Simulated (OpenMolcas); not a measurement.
**Fe³⁺ among point charges: CASSCF levels and susceptibility**

Aim: the splitting of the states of Fe³⁺ in the field of 6 point charges, its lowest levels with spin-orbit coupling and its magnetic susceptibility.

The numbers are computed with OpenMolcas 26.06 (state-averaged CASSCF, spin-orbit coupling by RASSI with atomic mean-field integrals), except any that are marked as measured or tabulated.

1 further run of the same task is left out (it didn't finish).

### Step 1. The atom as given

```
Species                           : Fe³⁺ (iron, Z = 26, 23 electrons)
Basis                             : ANO-RCC-VTZP [6s5p3d2f1g], 59 functions
Scalar Hamiltonian                : DKH2, point nucleus
Inactive shells                   : 1s 2s 2p 3s 3p
Active space                      : 5 electrons in 5 orbitals (3d)
Some configurations of this space : 3d⁵
Orbitals                          : optimised for each spin and parity, averaged over all roots
```

Outer shells as boxes (Hund's rule):

3d5
```
3d [↑ ][↑ ][↑ ][↑ ][↑ ]
```

The ion sits among 6 point charges of -1.5 e arranged as an octahedron (Oh), 1.66 Å from the ion. The active orbitals were held to one l.

The work runs as a chain of OpenMolcas steps in one folder; each step below is one input file. Labels, J, g values, rates, χT and fits are worked out afterwards by a script from the matrices that RASSI stores. The input lists half of the charges; inversion (Group=XYZ) makes the rest.

### Step 2. Basis and integrals

The input, a.inp:

```
&GATEWAY
Coord
1

Fe 0.0 0.0 0.0
Basis=ANO-RCC-VTZP
Group=XYZ
NoMove
AngMom=0.0 0.0 0.0
AMFI
XField
3 Angstrom 0
1.660000 0.000000 0.000000 -1.500000
0.000000 1.660000 0.000000 -1.500000
0.000000 0.000000 1.660000 -1.500000
&SEWARD
```

The run is started by

```bash
OMP_NUM_THREADS=1 MOLCAS_MEM=1689 MOLCAS_PROJECT=a pymolcas a.inp > a.log
```

The log of the run:

```text
Basis set label: FE.ANO-RCC...6S5P3D2F1G.

      Electronic valence basis set:
      ------------------
      Associated Effective Charge  26.000000 au
      Associated Actual Charge     26.000000 au
      Nuclear Model: Point charge

      Shell  nPrim  nBasis  Cartesian Spherical Contaminant
         s      21       6        X
         p      15       5        X
         d      10       3                 X
         f       6       2                 X
         g       4       1                 X
                  Relativistic Douglas-Kroll-Hess integrals:
                    - DKH order of Hamiltonian: 2
                    - DKH order of Properties : 0
                  Atomic mean-field integrals
```

### Step 3. CASSCF: sextets of even parity, 1 root

The input, a.inp:

```
&RASSCF
FileOrb=start.orb
Symmetry=1
Spin=6
nActEl=5 0 0
Inactive=3 6
Ras2=5 0
CIRoot=1 1 1
SDav=1
CIMx=300
Iter=120 100
PrWF=0.3
OrbListing=Nothing
MaxOrb=0
SupSym
1
15 4 5 6 7 8 12 13 14 15 16 17 18 19 20 21
0
>>> COPY $Project.JobIph JOB001
```

start.orb holds the contracted functions of the basis, ordered by shell, or the orbitals of the step before.

The log of the run, cut to the lines that bear on the results:

```text
[...]
      Number of active orbitals                  5
[...]
      Spin quantum number                      2.5
[...]
      Active orbitals                            5   0
[...]
      Number of CSFs                             1
      Number of root(s) required                 1
[...]
      Convergence after 10 iterations
[...]
      Natural orbitals and occupation numbers for root  1
      sym 1:   1.000000   1.000000   1.000000   1.000000   1.000000
::    RASSCF root number  1 Total energy:  -1278.10051206
```

### Step 4. CASSCF: quartets of even parity, 24 roots

The input, a.inp:

```
&RASSCF
FileOrb=start.orb
Symmetry=1
Spin=4
nActEl=5 0 0
Inactive=3 6
Ras2=5 0
CIRoot=24 24 1
SDav=24
CIMx=300
Iter=120 100
PrWF=0.3
OrbListing=Nothing
MaxOrb=0
SupSym
1
15 4 5 6 7 8 12 13 14 15 16 17 18 19 20 21
0
>>> COPY $Project.JobIph JOB002
```

The run is started by

```bash
OMP_NUM_THREADS=1 MOLCAS_MEM=1689 MOLCAS_PROJECT=a pymolcas a.inp > a.log
```

The log of the run, cut to the lines that bear on the results:

```text
[...]
      Number of active orbitals                  5
[...]
      Spin quantum number                      1.5
[...]
      Active orbitals                            5   0
[...]
      Number of CSFs                            24
      Number of root(s) required                24
[...]
      Convergence after  8 iterations
[...]
      Natural orbitals and occupation numbers for root  1
      sym 1:   1.828624   1.005322   0.993054   1.001758   0.171242
      Natural orbitals and occupation numbers for root  2
      sym 1:   1.185236   1.020608   0.336697   1.645500   0.811959
      Natural orbitals and occupation numbers for root  3
      sym 1:   1.020882   1.645896   0.336146   1.184560   0.812516
::    RASSCF root number  1 Total energy:  -1277.94536175
::    RASSCF root number  2 Total energy:  -1277.94536175
::    RASSCF root number  3 Total energy:  -1277.94536175
[...]
::    RASSCF root number 21 Total energy:  -1277.81215610
::    RASSCF root number 22 Total energy:  -1277.80884641
::    RASSCF root number 23 Total energy:  -1277.80884641
::    RASSCF root number 24 Total energy:  -1277.80884641
```

### Step 5. Reference wave functions, doublets of even parity, 75 roots

The input, a.inp:

```
&RASSCF
FileOrb=start.orb
Symmetry=1
Spin=2
nActEl=5 0 0
Inactive=3 6
Ras2=5 0
CIRoot=75 75 1
SDav=75
CIMx=300
Iter=120 100
PrWF=0.3
OrbListing=Nothing
MaxOrb=0
SupSym
1
15 4 5 6 7 8 12 13 14 15 16 17 18 19 20 21
0
>>> COPY $Project.JobIph JOB003
```

The run is started by

```bash
OMP_NUM_THREADS=1 MOLCAS_MEM=1689 MOLCAS_PROJECT=a pymolcas a.inp > a.log
```

The log of the run, cut to the lines that bear on the results:

```text
[...]
      Number of active orbitals                  5
[...]
      Spin quantum number                      0.5
[...]
      Active orbitals                            5   0
[...]
      Number of CSFs                            75
      Number of root(s) required                75
[...]
      Convergence after  7 iterations
[...]
      Natural orbitals and occupation numbers for root  1
      sym 1:   1.749117   1.759252   0.209380   1.021852   0.260398
      Natural orbitals and occupation numbers for root  2
      sym 1:   1.744971   1.042826   0.280295   1.729178   0.202729
      Natural orbitals and occupation numbers for root  3
      sym 1:   1.755363   1.013498   0.217343   1.767095   0.246700
::    RASSCF root number  1 Total energy:  -1277.88036575
::    RASSCF root number  2 Total energy:  -1277.88036575
::    RASSCF root number  3 Total energy:  -1277.88036575
[...]
::    RASSCF root number 27 Total energy:  -1277.80782003
::    RASSCF root number 28 Total energy:  -1277.80782003
::    RASSCF root number 29 Total energy:  -1277.80385981
::    RASSCF root number 30 Total energy:  -1277.80385981
```

### Step 6. State interaction with spin-orbit coupling

The input, a.inp:

```
&RASSI
NrOfJobIphs=3 1 24 75
1
1 2 3 4 5 6 7 8 9 10 11 12 13 14 15 16 17 18 19 20 21 22 23 24
1 2 3 4 5 6 7 8 9 10 11 12 13 14 15 16 17 18 19 20 21 22 23 24 25 26 27
28 29 30 31 32 33 34 35 36 37 38 39 40 41 42 43 44 45 46 47 48 49 50 51
52 53 54 55 56 57 58 59 60 61 62 63 64 65 66 67 68 69 70 71 72 73 74 75
IphNames
JOB001
JOB002
JOB003
EJob
SpinOrbit
DIPRint=1.0
SOCoupling=1000.0
Subsets=2
Property=9
'ANGMOM' 1 'ANGMOM' 2 'ANGMOM' 3 'MLTPL  1' 1 'MLTPL  1' 2 'MLTPL  1' 3
'AMFI' 1 'AMFI' 2 'AMFI' 3
SOProperty=3
'ANGMOM' 1 'ANGMOM' 2 'ANGMOM' 3
```

The log of the run, cut to the lines that bear on the results:

```text
SPIN-FREE ENERGIES:
  (Shifted by EMIN (a.u.) =      -1278.1005120637)
 SF State       Relative EMIN(au)   Rel lowest level(eV)    D:o, cm**(-1)      L_eff
     1             0.0000000000        0.0000000000              0.0000         0.0
     2             0.1551503126        4.2218550828          34051.5577         3.5
     3             0.1551503126        4.2218550828          34051.5577         3.5
     4             0.1551503126        4.2218550828          34051.5577         3.5
     5             0.1660992592        4.5197910975          36454.5737         4.0
     6             0.1660992592        4.5197910975          36454.5737         4.0
     7             0.1660992592        4.5197910975          36454.5737         4.0
     8             0.1692434803        4.6053497124          37144.6505         4.0
     9             0.1692434803        4.6053497124          37144.6505         4.0
    10             0.1698909358        4.6229678735          37286.7505         4.0
[...]
Eigenvalues of complex Hamiltonian:
   -----------------------------------
  (Shifted by EMIN (a.u.) =      -1278.1005120637)
 SO State       Relative EMIN(au)   Rel lowest level(eV)    D:o, cm**(-1)     J-value
     1            -0.0001252987        0.0000000000              0.0000         2.0
     2            -0.0001252987        0.0000000000              0.0000         2.0
     3            -0.0001252956        0.0000000835              0.0007         1.6
     4            -0.0001252956        0.0000000835              0.0007         2.1
     5            -0.0001252956        0.0000000835              0.0007         1.8
     6            -0.0001252956        0.0000000835              0.0007         2.3
     7             0.1547427426        4.2141740891          33989.6063         3.2
     8             0.1547427426        4.2141740891          33989.6063         3.2
     9             0.1548301530        4.2165526468          34008.7906         3.3
    10             0.1548301530        4.2165526468          34008.7906         3.3
    11             0.1548301530        4.2165526468          34008.7906         3.2
[...]
```

Time for these steps: 25 s (1 thread, shared host).

States without spin-orbit coupling:

```tsv
state	degeneracy	E (cm-1)	free-ion L (%)
6A1	1	0	S (100)
4T1	3	34052	G (74)
4T2	3	36455	G (98)
4E	2	37145	G (100)
4A1	1	37287	G (100)
4T2	3	45005	D (94)
4T1	3	45828	P (75)
4E	2	46373	D (100)
2T2	3	48317	I (64)
2A2	1	50283	I (80)
2T1	3	50818	I (85)
2T2	3	51326	I (86)
2E	2	52068	I (95)
2A1	1	53014	I (100)
2T2	3	56630	D (48)
2E	2	58050	D (76)
2T1	3	60163	F (72)
4T1	3	61942	F (98)
2T2	3	62400	F (31)
2A2	1	62892	F (80)
4A2	1	63287	F (100)
4T2	3	64013	F (93)
2T1	3	64238	H (80)
2E	2	65108	G (48)
```

With spin-orbit coupling:

```tsv
E (cm-1)	Degeneracy	Label	2S+1	g
0.0	6		6	
33990	2	Γ7	4	2.35 2.35 2.35
34009	4	Γ8	4	
34062	4	Γ8	4	
34112	2	Γ6	4	2.91 2.91 2.91
36324	2	Γ7	4	1.74 1.74 1.74
36406	4	Γ8	4	
36520	2	Γ6	4	3.92 3.92 3.92
36526	4	Γ8	4	
37137	2	Γ7	4	2.11 2.11 2.11
37144	4	Γ8	4	
37153	2	Γ6	4	1.69 1.69 1.69
37285	4	Γ8	4	
44568	4	Γ8	4	
44799	2	Γ6	4	1.43 1.43 1.43
44928	4	Γ8	4	
45145	2	Γ7	4	1.79 1.79 1.79
45563	2	Γ7	4	0.01 0.01 0.01
45721	4	Γ8	4	
45844	2	Γ6	4	1.76 1.76 1.76
46095	4	Γ8	4	
46465	2	Γ6	4	0.97 0.97 0.97
46639	4	Γ8	4	
46710	2	Γ7	4	2.43 2.43 2.43
```

The table of states holds 24 of 43 computed; the rest, higher up, is left out. Principal g values are given for doublets only; a zero marks a field direction without first-order Zeeman splitting.

Powder χT (cm³ K/mol): 4.39 at 2 K, 4.39 at 5 K, 4.39 at 10 K, 4.39 at 20 K, 4.39 at 50 K, 4.39 at 100 K, 4.39 at 150 K, 4.39 at 200 K, 4.39 at 250 K, 4.39 at 300 K.

### Step 7. What came out

| quantity | value |
| --- | --- |
| method | CASSCF |
| spin-free ground state | 6A1, 1-fold in its orbital part |
| lowest level | 6-fold |
| next level | 33989.6 cm⁻¹ |
| χT at 300 K | 4.39 cm³ K/mol |
| effective moment at 300 K | 5.92 μB |

**Reading.** The spin-free ground state (6A1) comes to 100 % from free-ion S terms and keeps the highest spin of the shell. χT at 300 K is 4.39, against 4.39 cm³ K/mol for the spin alone, as a half-filled shell (L = 0) has no orbital moment. An active space of the d shell alone favours high spin; real ions in strong fields can be low spin. The field of point charges can differ much from that of real complexes. With metal d orbitals alone active, the gaps between spin states are rough; where two lie within a few thousand cm-1, their order is open. Point charges carry no covalency, so the field is a model and not that of real ligands.

The OpenMolcas run behind this took 25 s (wall time) on one thread (processor not recorded).
